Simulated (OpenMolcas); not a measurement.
# Nd³⁺ among point charges: CASSCF levels and susceptibility

How does a field of 6 point charges split the states of Nd³⁺, and what χT follows?

Program: OpenMolcas 26.06. Level of theory: state-averaged CASSCF, spin-orbit coupling by RASSI with atomic mean-field integrals. These are calculated values, not measurements, unless marked.

### Step 1. What is computed

- Species: Nd³⁺ (neodymium, Z = 60, 57 electrons)
- Basis: ANO-RCC-VDZP [7s6p4d2f1g], 68 functions
- Scalar Hamiltonian: DKH2, point nucleus
- Inactive shells: 1s 2s 2p 3s 3p 3d 4s 4p 4d 5s 5p
- Active space: 3 electrons in 7 orbitals (4f)
- Some configurations of this space: 4f3
- Orbitals: optimised for the highest spin of each parity, averaged over all roots

Outer shells as boxes (Hund's rule):

4f3
```
4f [↑ ][↑ ][↑ ][  ][  ][  ][  ]
```

The ion sits among 6 point charges of -1 e arranged as an octahedron (Oh), 2.66 Å from the ion.

Each step is its own input file, run in one work folder so that later steps find the files of earlier ones. Labels, J, g values, rates, χT and fits are worked out afterwards by a script from the matrices that RASSI stores. The input lists half of the charges; inversion (Group=XYZ) makes the rest.

### Step 2. Basis and integrals

a.inp

```
&GATEWAY
Coord
1

Nd 0.0 0.0 0.0
Basis=ANO-RCC-VDZP
Group=XYZ
NoMove
AngMom=0.0 0.0 0.0
AMFI
XField
3 Angstrom 0
2.660000 0.000000 0.000000 -1.000000
0.000000 2.660000 0.000000 -1.000000
0.000000 0.000000 2.660000 -1.000000
&SEWARD
```

The log of the run:

```text
Basis set label: ND.ANO-RCC...7S6P4D2F1G.

      Electronic valence basis set:
      ------------------
      Associated Effective Charge  60.000000 au
      Associated Actual Charge     60.000000 au
      Nuclear Model: Point charge

      Shell  nPrim  nBasis  Cartesian Spherical Contaminant
         s      25       7        X
         p      22       6        X
         d      15       4                 X
         f      11       2                 X
         g       4       1                 X
                  Relativistic Douglas-Kroll-Hess integrals:
                    - DKH order of Hamiltonian: 2
                    - DKH order of Properties : 0
                  Atomic mean-field integrals
```

### Step 3. Reference wave functions, quartets of odd parity, 35 roots

a.inp

```
&RASSCF
FileOrb=start.orb
Symmetry=2
Spin=4
nActEl=3 0 0
Inactive=15 12
Ras2=0 7
CIRoot=35 35 1
SDav=35
CIMx=300
Iter=120 100
PrWF=0.3
OrbListing=Nothing
MaxOrb=0
>>> COPY $Project.JobIph JOB001
```

start.orb holds the contracted functions of the basis, ordered by shell, or the orbitals of the step before.

The log of the run (excerpt; [...] marks lines left out):

```text
[...]
      Number of active orbitals                  7
[...]
      Spin quantum number                      1.5
[...]
      Active orbitals                            0   7
[...]
      Number of CSFs                            35
      Number of root(s) required                35
[...]
      Convergence after  9 iterations
[...]
      Natural orbitals and occupation numbers for root  1
      sym 2:   0.838509   0.838509   0.161491   0.161491   0.838509   0.000000   0.161491
      Natural orbitals and occupation numbers for root  2
      sym 2:   0.511021   0.485415   0.488980   0.000091   0.491886   0.514542   0.508066
      Natural orbitals and occupation numbers for root  3
      sym 2:   0.343155   0.510724   0.146193   0.255506   0.744414   0.722056   0.277953
::    RASSCF root number  1 Total energy:  -9618.31701514
::    RASSCF root number  2 Total energy:  -9618.31700249
::    RASSCF root number  3 Total energy:  -9618.31700249
[...]
::    RASSCF root number 27 Total energy:  -9618.21173365
::    RASSCF root number 28 Total energy:  -9618.21173365
::    RASSCF root number 29 Total energy:  -9618.21173365
::    RASSCF root number 30 Total energy:  -9618.21133144
```

### Step 4. Reference wave functions, doublets of odd parity, 112 roots

a.inp

```
&RASSCF
FileOrb=start.orb
Symmetry=2
Spin=2
nActEl=3 0 0
Inactive=15 12
Ras2=0 7
CIRoot=112 112 1
SDav=112
CIMx=300
Iter=120 100
PrWF=0.3
OrbListing=Nothing
MaxOrb=0
CIOnly
>>> COPY $Project.JobIph JOB002
```

The log of the run (excerpt; [...] marks lines left out):

```text
[...]
      Number of active orbitals                  7
[...]
      Spin quantum number                      0.5
[...]
      Active orbitals                            0   7
[...]
      Number of CSFs                           112
      Number of root(s) required               112
[...]
      Natural orbitals and occupation numbers for root  1
      sym 2:   0.430913   0.471957   0.397890   0.426979   0.398572   0.439252   0.434436
      Natural orbitals and occupation numbers for root  2
      sym 2:   0.432094   0.477072   0.407093   0.443498   0.417961   0.420599   0.401684
      Natural orbitals and occupation numbers for root  3
      sym 2:   0.401276   0.476794   0.418528   0.406489   0.443556   0.421540   0.431818
::    RASSCF root number  1 Total energy:  -9618.25132948
::    RASSCF root number  2 Total energy:  -9618.25132948
::    RASSCF root number  3 Total energy:  -9618.25132948
[...]
::    RASSCF root number 27 Total energy:  -9618.21778299
::    RASSCF root number 28 Total energy:  -9618.21761988
::    RASSCF root number 29 Total energy:  -9618.21761988
::    RASSCF root number 30 Total energy:  -9618.21761988
```

CIOnly: the orbitals of an earlier block are kept, and only the CI is solved.

### Step 5. State interaction with spin-orbit coupling

a.inp

```
&RASSI
NrOfJobIphs=2 35 89
1 2 3 4 5 6 7 8 9 10 11 12 13 14 15 16 17 18 19 20 21 22 23 24 25 26 27
28 29 30 31 32 33 34 35
1 2 3 4 5 6 7 8 9 10 11 12 13 14 15 16 17 18 19 20 21 22 23 24 25 26 27
28 29 30 31 32 33 34 35 36 37 38 39 40 41 42 43 44 45 46 47 48 49 50 51
52 53 54 55 56 57 58 59 60 61 62 63 64 65 66 67 68 69 70 71 72 73 74 75
76 77 78 79 80 81 82 83 84 85 86 87 88 89
IphNames
JOB001
JOB002
EJob
SpinOrbit
DIPRint=1.0
SOCoupling=1000.0
Subsets=2
Property=9
'ANGMOM' 1 'ANGMOM' 2 'ANGMOM' 3 'MLTPL  1' 1 'MLTPL  1' 2 'MLTPL  1' 3
'AMFI' 1 'AMFI' 2 'AMFI' 3
SOProperty=3
'ANGMOM' 1 'ANGMOM' 2 'ANGMOM' 3
```

The log of the run (excerpt; [...] marks lines left out):

```text
SPIN-FREE ENERGIES:
  (Shifted by EMIN (a.u.) =      -9618.3170151410)
 SF State       Relative EMIN(au)   Rel lowest level(eV)    D:o, cm**(-1)      L_eff
     1             0.0000000000        0.0000000000              0.0000         6.0
     2             0.0000126525        0.0003442921              2.7769         6.0
     3             0.0000126525        0.0003442921              2.7769         6.0
     4             0.0000126525        0.0003442921              2.7769         6.0
     5             0.0000187174        0.0005093251              4.1080         6.0
     6             0.0000187174        0.0005093251              4.1080         6.0
     7             0.0004019039        0.0109363620             88.2077         6.0
     8             0.0004019039        0.0109363620             88.2077         6.0
     9             0.0004019039        0.0109363620             88.2077         6.0
    10             0.0004435241        0.0120689053             97.3423         6.0
[...]
Eigenvalues of complex Hamiltonian:
   -----------------------------------
  (Shifted by EMIN (a.u.) =      -9618.3170151410)
 SO State       Relative EMIN(au)   Rel lowest level(eV)    D:o, cm**(-1)     J-value
     1            -0.0169438538        0.0000000000              0.0000         3.6
     2            -0.0169438538        0.0000000000              0.0000         3.6
     3            -0.0168980939        0.0012451910             10.0431         4.1
     4            -0.0168980939        0.0012451910             10.0431         4.1
     5            -0.0168980939        0.0012451908             10.0431         3.0
     6            -0.0168980939        0.0012451908             10.0431         3.0
     7            -0.0165839425        0.0097936859             78.9914         4.0
     8            -0.0165839425        0.0097936858             78.9914         3.2
     9            -0.0165839425        0.0097936859             78.9914         4.0
    10            -0.0165839425        0.0097936858             78.9914         3.2
    11            -0.0078311480        0.2479693576           2000.0077         5.3
[...]
```

These steps took 47 s in all on 1 thread, shared host.

Spin-free states, with their symmetry labels:

```
  state  degeneracy  E (cm-1)  free-ion L (%)
    4A2           1         0         I (100)
    4T2           3         3         I (100)
     4E           2         4         I (100)
    4T2           3        88         I (100)
    4T1           3        97         I (100)
    4A1           1       110         I (100)
    2T1           3     14416         H (100)
    2T2           3     14433         H (100)
     2E           2     14482         H (100)
    2T1           3     14490         H (100)
    4T1           3     14631         F (100)
    4A1           1     14675         S (100)
    4T2           3     14694         F (100)
    4A2           1     14757         F (100)
doublet           3     19214         G (100)
    2T1           3     19214         G (100)
    2T2           3     19220         G (100)
    2T1           3     21697         K (100)
    2T2           3     21711         K (100)
    2A2           1     21779         K (100)
    2T2           3     21815         K (100)
     2E           2     21831         K (100)
    2T1           3     21851         K (100)
    4T2           3     22904         G (100)
```

With spin-orbit coupling:

| E (cm-1) | Degeneracy | Label | 2S+1 | J | abs mJ (%) | g |
| --- | --- | --- | --- | --- | --- | --- |
| 0.0 | 2 | Γ6 | 4 | 4.50 | 1/2 (58) | 2.68 2.68 2.68 |
| 10.0 | 4 | Γ8 | 4 | 4.50 | 3/2 (36) |  |
| 79.0 | 4 | Γ8 | 4 | 4.50 | 7/2 (46) |  |
| 2000 | 4 | Γ8 | 4 | 5.50 | 1/2 (44) |  |
| 2009 | 2 | Γ7 | 4 | 5.50 | 3/2 (46) | 3.53 3.53 3.53 |
| 2053 | 4 | Γ8 | 4 | 5.50 | 9/2 (41) |  |
| 2062 | 2 | Γ6 | 4 | 5.50 | 7/2 (73) | 3.55 3.55 3.55 |
| 4151 | 4 | Γ8 | 4 | 6.50 | 1/2 (42) |  |
| 4155 | 2 | Γ7 | 4 | 6.50 | 3/2 (47) | 4.03 4.03 4.03 |
| 4202 | 2 | Γ7 | 4 | 6.50 | 5/2 (44) | 3.31 3.31 3.31 |
| 4211 | 4 | Γ8 | 4 | 6.50 | 7/2 (35) |  |
| 4222 | 2 | Γ6 | 4 | 6.50 | 9/2 (69) | 5.55 5.55 5.55 |
| 6407 | 4 | Γ8 | 4 | 7.50 | 15/2 (33) |  |
| 6408 | 2 | Γ6 | 4 | 7.50 | 1/2 (52) | 6.00 6.00 6.00 |
| 6475 | 2 | Γ7 | 4 | 7.50 | 13/2 (40) | 6.80 6.80 6.80 |
| 6481 | 4 | Γ8 | 4 | 7.50 | 7/2 (33) |  |
| 6501 | 4 | Γ8 | 4 | 7.50 | 11/2 (44) |  |
| 15872 | 2 | Γ6 | 2 | 4.50 | 1/2 (58) | 3.51 3.51 3.51 |
| 15886 | 4 | Γ8 | 2 | 4.17 | 3/2 (43) |  |
| 15915 | 4 | Γ8 | 2 | 4.41 | 5/2 (43) |  |
| 15923 | 4 | Γ8 | 4 | 2.34 | 3/2 (50) |  |
| 17018 | 2 | Γ7 | 4 | 2.50 | 3/2 (83) | 1.78 1.78 1.78 |
| 17049 | 4 | Γ8 | 4 | 2.50 | 1/2 (50) |  |
| 17934 | 4 | Γ8 | 4 | 1.50 | 1/2 (50) |  |

The table of states holds 24 of 49 computed; the rest, higher up, is left out. Principal g values are given for doublets only; a zero marks a field direction without first-order Zeeman splitting.

Powder χT (cm³ K/mol): 0.92 at 2 K, 1.21 at 5 K, 1.38 at 10 K, 1.47 at 20 K, 1.58 at 50 K, 1.64 at 100 K, 1.66 at 150 K, 1.68 at 200 K, 1.69 at 250 K, 1.70 at 300 K.

Stevens parameters of the J = 9/2 multiplet, 79 cm⁻¹ wide (cm⁻¹): B40 = -1.884e-02, B44 = -9.423e-02, B60 = -5.412e-05, B64 = 1.136e-03.

Orbitals of the lowest block (energies include the constant potential of the surroundings):

```
shell     space  energy (hartree)  mean occupation  ⟨r²⟩ (bohr²)
   1s  inactive        -1607.2524            2.000      0.000726
   2s  inactive         -264.2143            2.000        0.0119
   2p  inactive         -236.3786            6.000       0.00957
   3s  inactive          -59.0997            2.000        0.0804
   3p  inactive          -50.0755            6.000        0.0804
   3d  inactive          -37.3591           10.000        0.0684
   4s  inactive          -12.4994            2.000         0.415
   4p  inactive           -9.4244            6.000         0.467
   4d  inactive           -4.8846           10.000         0.576
   4f      RAS2                              3.000          1.10
   5s  inactive           -1.6680            2.000          2.43
   5p  inactive           -0.7949            6.000          3.12
```

### Step 6. Outcome

| quantity | value |
| --- | --- |
| method | CASSCF |
| spin-free ground state | 4A2, 1-fold in its orbital part |
| first state of the same spin within the active space | 4T2 at 2.78 cm⁻¹ |
| lowest level | 2-fold Γ6, g = 2.68, 2.68, 2.68 |
| next level | 10.0 cm⁻¹ |
| χT at 300 K | 1.70 cm³ K/mol |
| effective moment at 300 K | 3.69 μB |

What this shows: The spin-free ground state (4A2) comes to 100 % from free-ion I terms and keeps the highest spin of the shell. The doublets rest on orbitals optimised for another spin in at least one step, which raises them against the optimised states. Not all states of the active space went into the spin-orbit step. High states of lower spin are left out of the spin-orbit mixing, and CASSCF puts spin-flip levels too high. This is an electrostatic model: the charges have no orbitals.
